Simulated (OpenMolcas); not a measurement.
# Ni⁴⁺ among point charges: CASSCF and CASPT2 levels and susceptibility

Aim: the splitting of the states of Ni⁴⁺ in the field of 2 point charges, its lowest levels with spin-orbit coupling and its magnetic susceptibility.

Program: OpenMolcas 26.06. Level of theory: state-averaged CASSCF and CASPT2, spin-orbit coupling by RASSI with atomic mean-field integrals. These are calculated values, not measurements, unless marked.

## 1. The system

| Quantity | Value |
| --- | --- |
| Species | Ni⁴⁺ (nickel, Z = 28, 24 electrons) |
| Basis | ANO-RCC-VDZP [5s4p2d1f], 34 functions |
| Scalar Hamiltonian | DKH2, point nucleus |
| Inactive shells | 1s 2s 2p 3s 3p |
| Active space | 6 electrons in 5 orbitals (3d) |
| Some configurations of this space | 3d⁶ |
| Orbitals | optimised for each spin and parity, averaged over all roots |

The outer shells:

3d6
```
3d [↑↓][↑ ][↑ ][↑ ][↑ ]
```

The ion sits among 2 point charges of -3 e arranged as a linear pair (D∞h), 1.62 Å from the ion.

The work runs as a chain of OpenMolcas steps in one folder; each step below is one input file. Labels, J, g values, rates, χT and fits are worked out afterwards by a script from the matrices that RASSI stores. The input lists half of the charges; inversion (Group=XYZ) makes the rest.

## 2. GATEWAY and SEWARD: basis and integrals

The input, a.inp:

```
&GATEWAY
Coord
1

Ni 0.0 0.0 0.0
Basis=ANO-RCC-VDZP
Group=XYZ
NoMove
AngMom=0.0 0.0 0.0
AMFI
XField
1 Angstrom 0
0.000000 0.000000 1.620000 -3.000000
&SEWARD
```

The run is started by

```sh
OMP_NUM_THREADS=1 MOLCAS_MEM=1689 MOLCAS_PROJECT=a pymolcas a.inp > a.log
```

The program printed:

```text
Basis set label: NI.ANO-RCC...5S4P2D1F.

      Electronic valence basis set:
      ------------------
      Associated Effective Charge  28.000000 au
      Associated Actual Charge     28.000000 au
      Nuclear Model: Point charge

      Shell  nPrim  nBasis  Cartesian Spherical Contaminant
         s      21       5        X
         p      15       4        X
         d      10       2                 X
         f       6       1                 X
                  Relativistic Douglas-Kroll-Hess integrals:
                    - DKH order of Hamiltonian: 2
                    - DKH order of Properties : 0
                  Atomic mean-field integrals
```

## 3. Reference wave functions, quintets of even parity, 5 roots

The input, a.inp:

```
&RASSCF
FileOrb=start.orb
Symmetry=1
Spin=5
nActEl=6 0 0
Inactive=3 6
Ras2=5 0
CIRoot=5 5 1
SDav=5
CIMx=300
Iter=120 100
PrWF=0.3
OrbListing=Nothing
MaxOrb=0
>>> COPY $Project.JobIph JOB001
```

start.orb holds the contracted functions of the basis, ordered by shell, or the orbitals of the step before.

The program printed, cut to the lines that bear on the results:

```text
[...]
      Number of active orbitals                  5
[...]
      Spin quantum number                      2.0
[...]
      Active orbitals                            5   0
[...]
      Number of CSFs                             5
      Number of root(s) required                 5
[...]
      Convergence after  8 iterations
[...]
      Natural orbitals and occupation numbers for root  1
      sym 1:   1.000000   1.000000   1.000000   1.000000   2.000000
      Natural orbitals and occupation numbers for root  2
      sym 1:   2.000000   1.000000   1.000000   1.000000   1.000000
      Natural orbitals and occupation numbers for root  3
      sym 1:   1.000000   1.000000   1.000000   2.000000   1.000000
::    RASSCF root number  1 Total energy:  -1522.91946280
::    RASSCF root number  2 Total energy:  -1522.91946280
::    RASSCF root number  3 Total energy:  -1522.84436487
::    RASSCF root number  4 Total energy:  -1522.84436487
::    RASSCF root number  5 Total energy:  -1522.80780657
```

## 4. Reference wave functions, triplets of even parity, 45 roots

The input, a.inp:

```
&RASSCF
FileOrb=start.orb
Symmetry=1
Spin=3
nActEl=6 0 0
Inactive=3 6
Ras2=5 0
CIRoot=45 45 1
SDav=45
CIMx=300
Iter=120 100
PrWF=0.3
OrbListing=Nothing
MaxOrb=0
>>> COPY $Project.JobIph JOB002
```

The program printed, cut to the lines that bear on the results:

```text
[...]
      Number of active orbitals                  5
[...]
      Spin quantum number                      1.0
[...]
      Active orbitals                            5   0
[...]
      Number of CSFs                            45
      Number of root(s) required                45
[...]
      Convergence after  7 iterations
[...]
      Natural orbitals and occupation numbers for root  1
      sym 1:   1.478638   1.389540   0.263643   1.389540   1.478638
      Natural orbitals and occupation numbers for root  2
      sym 1:   1.478638   1.389540   0.263643   1.389540   1.478638
      Natural orbitals and occupation numbers for root  3
      sym 1:   1.613298   1.134506   0.504392   1.134506   1.613298
::    RASSCF root number  1 Total energy:  -1522.78575675
::    RASSCF root number  2 Total energy:  -1522.78575675
::    RASSCF root number  3 Total energy:  -1522.78252695
[...]
::    RASSCF root number 27 Total energy:  -1522.68225434
::    RASSCF root number 28 Total energy:  -1522.68225434
::    RASSCF root number 29 Total energy:  -1522.66196417
::    RASSCF root number 30 Total energy:  -1522.66196417
```

## 5. CASSCF: singlets of even parity, 50 roots

The input, a.inp:

```
&RASSCF
FileOrb=start.orb
Symmetry=1
Spin=1
nActEl=6 0 0
Inactive=3 6
Ras2=5 0
CIRoot=50 50 1
SDav=50
CIMx=300
Iter=120 100
PrWF=0.3
OrbListing=Nothing
MaxOrb=0
>>> COPY $Project.JobIph JOB003
```

The program printed, cut to the lines that bear on the results:

```text
[...]
      Number of active orbitals                  5
[...]
      Spin quantum number                      0.0
[...]
      Active orbitals                            5   0
[...]
      Number of CSFs                            50
      Number of root(s) required                50
[...]
      Convergence after  7 iterations
[...]
      Natural orbitals and occupation numbers for root  1
      sym 1:   1.627299   0.970458   0.804486   0.970458   1.627299
      Natural orbitals and occupation numbers for root  2
      sym 1:   1.620200   1.072528   0.885298   0.740117   1.681858
      Natural orbitals and occupation numbers for root  3
      sym 1:   1.620200   0.885298   0.740117   1.072528   1.681858
::    RASSCF root number  1 Total energy:  -1522.72597639
::    RASSCF root number  2 Total energy:  -1522.72229974
::    RASSCF root number  3 Total energy:  -1522.72229974
[...]
::    RASSCF root number 27 Total energy:  -1522.61216885
::    RASSCF root number 28 Total energy:  -1522.61216885
::    RASSCF root number 29 Total energy:  -1522.58736642
::    RASSCF root number 30 Total energy:  -1522.58736642
```

(Continued in part 2 of 2.)

Cost: of two timed runs behind this, the shorter took 6.4 s of wall time and the longer 35 s, on one thread of Intel Xeon Platinum 8488C (Sapphire Rapids). The hosts were shared with other jobs, which can slow a run.
